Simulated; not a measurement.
**C: response to strain**

Aim: deform C (equal xx and yy strain of +1 %) and compute stress, forces and field gradients with LAPW, PAW and all-electron datasets made for the crystal.

Computed with an electronic-structure code (DFT LDA, scalar-relativistic, unless a step's input says otherwise).

## Step 1: The structure to begin with

It takes space group Fd-3m (No. 227, cubic). Conventional cell: a = 3.567 Å, b = 3.567 Å, c = 3.567 Å, α = 90.00°, β = 90.00°, γ = 90.00°. C (site symmetry -43m) has 4 C at 1.54 Å as nearest neighbours.

Coordinates:

```
C
1.0
     0.00000    1.78340    1.78340
     1.78340    0.00000    1.78340
     1.78340    1.78340    0.00000
C
2
Direct
  0.50000 0.50000 0.50000
  0.75000 0.75000 0.75000
```

Atoms are numbered in the order of the input: C1, C2.

## Step 2: The deformed structure

Space group Fd-3m before, I4_1/amd after.

## Step 3: LAPW, all electrons

File input.yaml:

```yaml
crystal:
  lattice:
    - [0.0, 1.801234, 1.7834]
    - [1.801234, 0.0, 1.7834]
    - [1.801234, 1.801234, 0.0]
  atoms:
    - { symbol: C, position: [0.5, 0.5, 0.5] }
    - { symbol: C, position: [0.75, 0.75, 0.75] }
kpoints:
  mp_grid: { grid: [20, 20, 20] }
  band_path:
    path:
      - [0.0, 0.0, 0.0]
      - [0.0, 0.5, 0.5]
      - [0.25, 0.75, 0.5]
      - [0.0, 0.5, 0.0]
      - [0.0, 0.0, 0.0]
      - [0.5, 0.5, 0.0]
      - [0.3775125, 0.6224875, 0.0]
      - [-0.3775125, 0.3775125, 0.0]
      - [0.0, 0.0, 0.0]
    npoints: 5
scf:
  occupations: { method: fermi_dirac, width: 0.08 }
hamiltonian:
  xc: lda
  pseudopotentials: { kind: all_electron, lapw: { basis_error: 0.0005 } }
output:
  forces: true
  stress: true
  eigenvalues: true
```

On the command line:

```sh
$ dft run input.yaml --threads 1 --pin off --max-ram 3072MiB --backend cpu --events-out ev --progress --plain --runs-dir out
```

Log (excerpt; [...] marks lines left out):

```text
LAPW: plane waves up to 11.301 Å⁻¹, error target 5.0e-4 eV per atom; small_component_spin mean_spin; C in spheres of 0.777 Å, 6 of its electrons in bands, Dirac shells []
[...]
Pseudopotentials: kind: all_electron
Pseudopotential: C, LAPW, valence charge 6, Koelling and Harmon's equation, gaussian nucleus
Functional definition: SPW92
[...]
Crystal: 2 atoms, lattice volume = 11.572 Å³
Basis set: ecut = 486.56575060926826 eV, 283 PW (Γ), exchange–correlation at level 2
Bands: 10, of which v1, the nominal top of the filled ones, is band 6 counted from 1 (5 counted from 0)
Symmetry: 16 space group operations
Space group: I41/amd (ITA 141), of the structure as read, at distance tolerance 2.3e-5 Å
k-points: 641 of 8000
[...]
SCF iter   1: F=—  HF=-2058.598064 eV  |F-HF|=—  |Δ(HF+E_count)|=         —  Δρ=1.33e-1  dr2=1.49e0  ethr=1.24e-2  ⟨swp⟩=2.0  Hψ=47392  notcnv=0
[...]
SCF iter   5: F=-2057.873071 eV  HF=-2057.873071 eV  |F-HF|=9.61e-10  |Δ(HF+E_count)|=   3.23e-7  Δρ=1.65e-5  dr2=1.12e-8  ethr=2.22e-8  ⟨swp⟩=2.1  Hψ=14153  notcnv=0
[...]
NSCF: frozen V_eff on 41 k-points
SCF converged after 5 iterations
Free energy (F): -2057.873071 eV
[...]
E sigma→0 (E₀):  -2057.873071 eV
Fermi energy:    14.999174 eV
[...]
--- Forces (eV/Å), atoms counted from 1 ---
  atom   1  C      0.00000000    -0.00000000     0.00000000
  atom   2  C      0.00000000    -0.00000000     0.00000000
[...]
--- Stress (GPa, compression-positive) ---
      -24.015085       0.000000       0.000000
        0.000000     -24.015085       0.000000
        0.000000       0.000000     -15.077884
  P = ⅓ Tr σ = -21.0360 GPa (-210.360 kbar)
--- Band table (eV; the first three rows and the last of 641) ---
  k-point 0: bands = ["-249.9439", "-249.9324", "-8.0386", "12.9648", "12.9648", "13.1107", "18.4245", "18.5444", "18.5444", "26.0989"]
[...]
```

Wall time 34 s (1 thread of Arm Neoverse V2, shared host); peak memory 0.67 GiB.

This run gives: pressure -21.04 GPa; gap 3.81 eV.

## Step 4: Frozen-core PAW

File input.yaml:

```yaml
crystal:
  lattice:
    - [0.0, 1.801234, 1.7834]
    - [1.801234, 0.0, 1.7834]
    - [1.801234, 1.801234, 0.0]
  atoms:
    - { symbol: C, position: [0.5, 0.5, 0.5] }
    - { symbol: C, position: [0.75, 0.75, 0.75] }
kpoints:
  mp_grid: { grid: [20, 20, 20] }
scf:
  occupations: { method: fermi_dirac, width: 0.08 }
hamiltonian:
  xc: lda
  pseudopotentials: { kind: paw }
output:
  forces: true
  stress: true
  eigenvalues: true
  efg: { contact_densities: true }
```

On the command line:

```sh
$ dft run input.yaml --threads 1 --pin off --max-ram 3072MiB --backend cpu --events-out ev --progress --plain --runs-dir out
```

Log:

```text
Engine: dft
Pseudopotentials: kind: paw
Pseudopotential: C, paw, valence charge 4, recommended cutoff 420 eV (normal)
Functional definition: SPW92
  exchange = slater_x
  correlation = pw_c
Crystal: 2 atoms, lattice volume = 11.572 Å³
Basis set: ecut = 420 eV, 241 PW (Γ)
Bands: 8, of which v1, the nominal top of the filled ones, is band 4 counted from 1 (3 counted from 0)
Symmetry: 16 space group operations
Space group: I41/amd (ITA 141), of the structure as read, at distance tolerance 2.3e-5 Å
k-points: 641 of 8000
Non-local potential: C, projectors of the file, l = 0: 2, l = 1: 2, l = 2: 1
PAW form: soft (Blöchl's): semilocal exchange-correlation on the pseudo side does not see the compensation charge
PAW frozen core: C, regenerated for the run's functional, and the local potential with it (the file was generated under x = pbe(κ = 0.804, μ = 0.2195149727645171), c = pbe(β = 0.06672455060314922))
PAW one-centre angular grid: C, 110 points (default); XC on 64 Gauss nodes
Initial density: superposition of atomic densities (neutral atoms: chi_scale 0, normalization atom), corrected by the library's trained network
Initial wavefunctions: pseudopotential atomic-orbital guess
Functional: x = slater, c = lda
SCF iter   1: F=—  HF=-485.945317 eV  |F-HF|=—  |Δ(HF+E_count)|=         —  Δρ=6.93e-3  dr2=1.86e-3  ethr=1.77e-3  ⟨swp⟩=4.6  Hψ=32914  notcnv=0
preconditioner: auto → none  [insulator: Δε(μ)=3.806 eV  Ē_g=19.188 eV  σ=0.080 eV  W_gap=1.00  n_scr=0 (ndim 8)  ℏωp=30.9 eV  f_vac=0.000  D(μ)=0.00/eV (n_scr^D=0)  ε∞_Penn≈3.6]
SCF iter   2: F=—  HF=-485.944852 eV  |F-HF|=—  |Δ(HF+E_count)|=   4.65e-4  Δρ=3.25e-3  dr2=4.12e-4  ethr=2.33e-5  ⟨swp⟩=1.0  Hψ=10283  notcnv=0
SCF iter   3: F=—  HF=-485.944737 eV  |F-HF|=—  |Δ(HF+E_count)|=   1.15e-4  Δρ=1.10e-4  dr2=1.32e-6  ethr=5.15e-6  ⟨swp⟩=1.0  Hψ=5128  notcnv=0
SCF iter   4: F=—  HF=-485.944737 eV  |F-HF|=—  |Δ(HF+E_count)|=   1.68e-8  Δρ=1.58e-5  dr2=6.83e-9  ethr=1.65e-8  ⟨swp⟩=2.1  Hψ=7543  notcnv=0
iter 5 did not close the SCF: its close was put off for the readings that it lacked (scf_convergence_deferred on its scf_iter line)
SCF iter   5: F=-485.944737 eV  HF=-485.944737 eV  |F-HF|=7.12e-10  |Δ(HF+E_count)|=   2.11e-9  Δρ=4.75e-6  dr2=1.36e-9  ethr=8.54e-11  ⟨swp⟩=1.2  Hψ=5277  notcnv=0
SCF iter   6: F=-485.944737 eV  HF=-485.944737 eV  |F-HF|=1.42e-12  |Δ(HF+E_count)|=  5.35e-10  Δρ=2.90e-7  dr2=3.78e-12  ethr=1.70e-11  ⟨swp⟩=1.0  Hψ=15432  notcnv=0
SCF 1 converged in 6 iterations: F = -485.944737 eV  dr2 = 3.78e-12
SCF converged after 6 iterations
Free energy (F): -485.944737 eV
Harris-Foulkes:  -485.944737 eV  (|F-HF|=1.42e-12)
Internal energy: -485.944737 eV  (E = F + TS)
E sigma→0 (E₀):  -485.944737 eV
Fermi energy:    14.691278 eV
--- Per-component energies (eV) ---
  E_band       = 31.349352
  E_kinetic    = 183.064660
  E_local      = -125.750484  (includes V_loc(G=0)·N_el)
  E_nonlocal   = 55.118845
  E_hartree    = 26.826796
  E_xc         = -96.302367
  E_vxc        = -119.851835  (∫ρ·V_xc dr)
  E_paw        = -183.367676  (= ΣΔE_a)
  E_vpaw       = -14.885436  (= ΣTr[D̂ρ^β])
  E_aug_tail   = 0.000022  (compensation charges beyond the density's cutoff)
  E_ewald      = -345.660199
  E_core_change = 0.125665  (= ΣΔE_core)
  E_smearing   = -0.000000  (= −TS)
  E_closure    = 0.000000  (closes the sum)
  Σ components = -485.944737   (vs F -485.944737, Δ=0.00e0)
--- Forces (eV/Å), atoms counted from 1 ---
  atom   1  C      0.00000000     0.00000000     0.00000000
  atom   2  C     -0.00000000    -0.00000000     0.00000000
  max |Σ_I F_I| component: 1.21e-17 eV/Å
--- Stress (GPa, compression-positive) ---
      -24.112198       0.000000       0.000000
        0.000000     -24.112198       0.000000
        0.000000       0.000000     -15.181407
  P = ⅓ Tr σ = -21.1353 GPa (-211.353 kbar)
--- PAW observables at the nuclei: V_zz in 10²¹ V/m², potentials from the cell's mean, atoms counted from 1 ---
  atom   1  C  V_zz =    -0.047032   η = 0.0000   by run symmetry: allowed
            electrostatic potential = -418.776609 V   contact ρ = 849.743912 e/Å³
  atom   2  C  V_zz =    -0.047032   η = 0.0000   by run symmetry: allowed
            electrostatic potential = -418.776609 V   contact ρ = 849.743912 e/Å³
--- Band table (eV; the first three rows and the last of 641) ---
  k-point 0: bands = ["-8.3564", "12.6550", "12.6550", "12.8043", "18.1108", "18.2312", "18.2312", "25.7527"]
  k-point 1: bands = ["-8.2882", "12.2230", "12.5336", "12.6428", "18.2891", "18.3872", "18.5003", "25.8062"]
  k-point 2: bands = ["-8.0837", "11.0707", "12.2155", "12.3221", "18.7116", "18.7977", "19.1239", "25.9662"]
  k-point 640: bands = ["0.3300", "0.3300", "6.4290", "6.4290", "17.2226", "17.2226", "29.0478", "29.0478"]
```

Run time: 3.7 s. Hardware: 1 thread of Arm Neoverse V2, shared host; peak memory 0.33 GiB.

Result: pressure -21.14 GPa; gap on the k mesh 3.81 eV; Vzz C1 -0.05 (η = 0.00) (10²¹ V/m²).

## Step 5: All-electron PAW on datasets made for the crystal

Edit input.yaml of step 4 so:

```diff
@@ -14,3 +14,3 @@
   xc: lda
-  pseudopotentials: { kind: paw }
+  pseudopotentials: { kind: all_electron, datasets: crystal }
 output:
```

On the command line:

```sh
$ dft run input.yaml --threads 1 --pin off --max-ram 3072MiB --backend cpu --events-out ev --progress --plain --runs-dir out
```

Log (excerpt; [...] marks lines left out):

```text
[...]
Pseudopotentials: kind: all_electron
Pseudopotential: C, paw, valence charge 4, recommended cutoff 540 eV (normal), Koelling and Harmon's equation, gaussian nucleus
Functional definition: SPW92
[...]
Crystal: 2 atoms, lattice volume = 11.572 Å³
Basis set: ecut = 540 eV, 331 PW (Γ)
Bands: 8, of which v1, the nominal top of the filled ones, is band 4 counted from 1 (3 counted from 0)
Symmetry: 16 space group operations
Space group: I41/amd (ITA 141), of the structure as read, at distance tolerance 2.3e-5 Å
k-points: 641 of 8000
[...]
SCF iter   1: F=—  HF=-2058.359667 eV  |F-HF|=—  |Δ(HF+E_count)|=         —  Δρ=1.45e-1  dr2=1.65e0  ethr=2.02e-2  ⟨swp⟩=2.0  Hψ=30956  notcnv=0
[...]
SCF iter   6: F=-2057.873512 eV  HF=-2057.873512 eV  |F-HF|=9.83e-9  |Δ(HF+E_count)|=   4.06e-6  Δρ=2.43e-5  dr2=4.73e-9  ethr=2.63e-9  ⟨swp⟩=3.0  Hψ=10185  notcnv=0
[...]
SCF converged after 6 iterations
[...]
  The terms above E_closure are by the made datasets' own strengths, without shells solved beside the bands.
--- Forces (eV/Å), atoms counted from 1 ---
  atom   1  C      0.00000000    -0.00000000     0.00000000
  atom   2  C      0.00000000    -0.00000000     0.00000000
[...]
--- Stress (GPa, compression-positive) ---
      -24.015090       0.000000       0.000000
        0.000000     -24.015090       0.000000
        0.000000       0.000000     -15.077426
  P = ⅓ Tr σ = -21.0359 GPa (-210.359 kbar)
--- PAW observables at the nuclei: V_zz in 10²¹ V/m², potentials from the cell's mean, atoms counted from 1 ---
  atom   1  C  V_zz =    -0.041868   η = 0.0000   by run symmetry: allowed
            electrostatic potential = -416.730399 V   contact ρ = 849.897951 e/Å³
  atom   2  C  V_zz =    -0.041868   η = 0.0000   by run symmetry: allowed
            electrostatic potential = -416.730399 V   contact ρ = 849.897951 e/Å³
--- Band table (eV; the first three rows and the last of 641) ---
  k-point 0: bands = ["-8.0386", "12.9646", "12.9646", "13.1106", "18.4243", "18.5443"]
[...]
```

Wall time 19 s (1 thread of Arm Neoverse V2, shared host); peak memory 0.59 GiB.

Read from it: pressure -21.04 GPa; gap on the k mesh 3.81 eV; Vzz C1 -0.04 (η = 0.00) (10²¹ V/m²).

## Step 6: Side by side

Stress (GPa, compression positive):

| method | xx | yy | zz | yz | xz | xy |
| --- | --- | --- | --- | --- | --- | --- |
| LAPW | -24.02 | -24.02 | -15.08 | 0.00 | 0.00 | 0.00 |
| PAW | -24.11 | -24.11 | -15.18 | 0.00 | 0.00 | 0.00 |
| crystal datasets | -24.02 | -24.02 | -15.08 | 0.00 | 0.00 | 0.00 |

| method | pressure (GPa) | gap on the k mesh (eV) | Vzz C1 (10²¹ V/m²) | SCF cycles, all passes |
| --- | --- | --- | --- | --- |
| LAPW | -21.04 | 3.81 | – | 5 |
| PAW | -21.14 | 3.81 | -0.05 | 6 |
| crystal datasets | -21.04 | 3.81 | -0.04 | 6 |

## Step 7: What came out

```
                                 quantity                                                 value
                                 pressure  LAPW -21.04, PAW -21.14, crystal datasets -21.04 GPa
largest shear or deviatoric stress (LAPW)                                              5.96 GPa
```

**Reading.** The largest part of the stress beyond the pressure is 5.96 GPa in size, in the zz component; the atoms are carried along and not relaxed. No run of the undeformed cell stands beside it, so the pressure holds what the given cell had before the change. PAW: stress within 0.10 GPa of LAPW. Crystal datasets: stress within 0.01 GPa of LAPW.
